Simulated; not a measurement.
# GaClF (doublet): inputs that go wrong

4 inputs are run for GaClF (doublet) as typed; the log has to tell whether the result can be used and what must change.

The runs use an electronic-structure code, Gaussian basis; the settings change from run to run.

44 further runs of the same task are left out: 16 for a known fault of the program, 12 that didn't finish, 16 set aside as unsound or not needed. Runs told in other sessions of the task aren't counted.

## 1. The system

The geometry is a PBE0/def2-TZVP stationary point (not a proven minimum) of the parent state, kept for this charge and spin. No spin-orbit coupling is included. The filled d shell of Ga may be among the frozen orbitals whatever the setting's name suggests.

3 atoms, charge 0, spin multiplicity 2.

Atoms are counted from 1 here; the program's logs count them from 0.

Bond lengths: Cl1–Ga2 2.347 Å, Ga2–F3 1.877 Å. Angles: Cl1–Ga2–F3 66.2°.

## 2. Attempt 1

File in.yaml:

```yaml
crystal:
  periodic: [false, false, false]
  atoms:
    - {symbol: Cl, position_ang: [0.000000, 0.223736, 1.567027]}
    - {symbol: Ga, position_ang: [0.000000, 0.282224, -0.779302]}
    - {symbol: F, position_ang: [0.000000, -1.453259, -0.064245]}
basis:
  gaussian: {orbitals: cc-pVDZ}
magnetization: {spin_polarized: false, initial_magnetization: 1}
hamiltonian: {xc: pbe}
correlation: {method: fic_mrcisd_q, electrons: outside_noble_gas, active_space: {window: {electrons: 3, orbitals: 3}}}
scf: {lower_state_search: light}
```

The run is started by

```
$ dft run in.yaml --threads 1 --pin off --events-out ev --progress --plain --max-ram 2393MiB
```

The program printed:

```text
Error: invalid value for `correlation.active_space`: it starts from restricted Hartree–Fock orbitals; set hamiltonian.xc: hf without magnetization.spin_polarized
```

Run time: 0.03 s. Hardware: 1 thread of Arm Neoverse V1, shared host.

Diagnosis: The run was refused. An active space is asked on a functional's orbitals. Fix: start from Hartree-Fock.

## 3. Attempt 2

File in.yaml:

```yaml
crystal:
  periodic: [false, false, false]
  atoms:
    - {symbol: Cl, position_ang: [0.000000, 0.223736, 1.567027]}
    - {symbol: Ga, position_ang: [0.000000, 0.282224, -0.779302]}
    - {symbol: F, position_ang: [0.000000, -1.453259, -0.064245]}
basis:
  gaussian: {orbitals: "6-31G*"}
magnetization: {spin_polarized: false, initial_magnetization: 1}
correlation: {method: sc_nevpt2, electrons: outside_noble_gas, active_space: {window: {electrons: 3, orbitals: 3}, places: [1, 2]}}
```

The command is unchanged.

The program printed:

```text
Error: invalid value for `correlation.active_space`: name one of window, places and ras
```

Run time: 0.03 s. Hardware: 1 thread of Arm Neoverse V1, shared host.

**Diagnosis.** The run was refused. The active space is defined twice. Cure: keep one definition.

## 4. Attempt 3

File in.yaml:

```yaml
crystal:
  periodic: [false, false, false]
  atoms:
    - {symbol: Cl, position_ang: [0.000000, 0.223736, 1.567027]}
    - {symbol: Ga, position_ang: [0.000000, 0.282224, -0.779302]}
    - {symbol: F, position_ang: [0.000000, -1.453259, -0.064245]}
basis:
  gaussian: {orbitals: def2-SVP, point_charges: [{charge: -1.00, position_ang: [2.988, -0.450, 0.894]}]}
correlation: {method: sc_nevpt2, electrons: outside_noble_gas, active_space: {window: {electrons: 3, orbitals: 3}}}
accuracy: high
magnetization: {spin_polarized: true, initial_magnetization: 1}
```

Same command.

The program printed:

```text
Error: invalid value for `correlation.active_space`: it starts from restricted Hartree–Fock orbitals; set hamiltonian.xc: hf without magnetization.spin_polarized
```

It took 0.03 s on 1 thread of Arm Neoverse V1, shared host.

**Diagnosis.** The run was refused. An active space is asked on unrestricted orbitals. To mend it, drop spin_polarized: true.

## 5. Attempt 4

File in.yaml:

```yaml
crystal:
  periodic: [false, false, false]
  atoms:
    - {symbol: Cl, position_ang: [0.000000, 0.223736, 1.567027]}
    - {symbol: Ga, position_ang: [0.000000, 0.282224, -0.779302]}
    - {symbol: F, position_ang: [0.000000, -1.453259, -0.064245]}
basis:
  gaussian: {orbitals: cc-pVDZ}
magnetization: {spin_polarized: true, initial_magnetization: 9}
hamiltonian: {pseudopotentials: {relativity: none}}
correlation: {method: mp2, electrons: outside_noble_gas}
```

The command is unchanged.

The program printed:

```text
Functional definition: HF
  name "HF"
  cite "Fock, Z. Phys. 61, 126 (1930) doi:10.1007/BF01340294"
  parent pbe
  exchange = exact_x
  correlation = 0
654 factors; integrals over basis functions are off by at most 4.5e-4 eV
mean field evaluation 1: about -67490.4634 eV, gradient 4.6e1 eV
mean field evaluation 2: about -67490.6580 eV, gradient 4.6e1 eV
mean field evaluation 4: about -67506.7194 eV, gradient 7.5e0 eV
mean field evaluation 8: about -67507.7785 eV, gradient 7.1e-1 eV
mean field evaluation 16: about -67507.8099 eV, gradient 3.0e-6 eV
mean field evaluation 32: about -67505.5861 eV, gradient 1.5e-3 eV
mean field evaluation 64: about -67505.9989 eV, gradient 1.3e1 eV
mean field evaluation 96: about -67505.5983 eV, gradient 6.5e-1 eV
mean field evaluation 128: about -67507.1967 eV, gradient 2.1e-1 eV
mean field evaluation 160: about -67503.4126 eV, gradient 1.2e1 eV
mean field evaluation 192: about -67507.8067 eV, gradient 2.8e-1 eV
mean field -67507.80989287 eV, -2480.8662551258 hartree, gradient 3.1e-6 eV, S^2 24.759300; 12 other end points of the search recorded, 0 dependent functions left out
20 core orbitals not correlated, not the lowest: weight in the atoms' cores, before any rotation towards them, 0.875 or more for the frozen orbitals, at most 0.152 for the correlated occupied ones
reference -67507.80989287 eV, -2480.8662551258 hartree; 13, 4 occupied and 26, 35 virtual orbitals, 654 factors
second order -6.87060984 eV of doubles, -0.00000000 eV of singles
Total energy: -67514.68050270 eV, -2481.1187453803 hartree
```

It took 11 s on 1 thread of Arm Neoverse V1, shared host.

What is wrong: The run converged, which proves nothing about the input. Far too many unpaired electrons are asked for. Its energy belongs to the state of multiplicity 10, not to the doublet that was meant. Cure: set initial_magnetization to that of the wanted state.

## 6. Summary

```
attempt                  level      ended                                                cause    time
      1  MRCISD+Q(3,3)/cc-pVDZ    refused  an active space is asked on a functional's orbitals  0.03 s
      2     NEVPT2(3,3)/6-31G*    refused                    the active space is defined twice  0.03 s
      3   NEVPT2(3,3)/def2-SVP    refused    an active space is asked on unrestricted orbitals  0.03 s
      4     MP2 on UHF/cc-pVDZ  converged        far too many unpaired electrons are asked for    11 s
```

3 refused, 1 converged. The input that converges on a wrong geometry or spin is the dangerous one: no error points at it, so geometry and ⟨S²⟩ have to be checked.
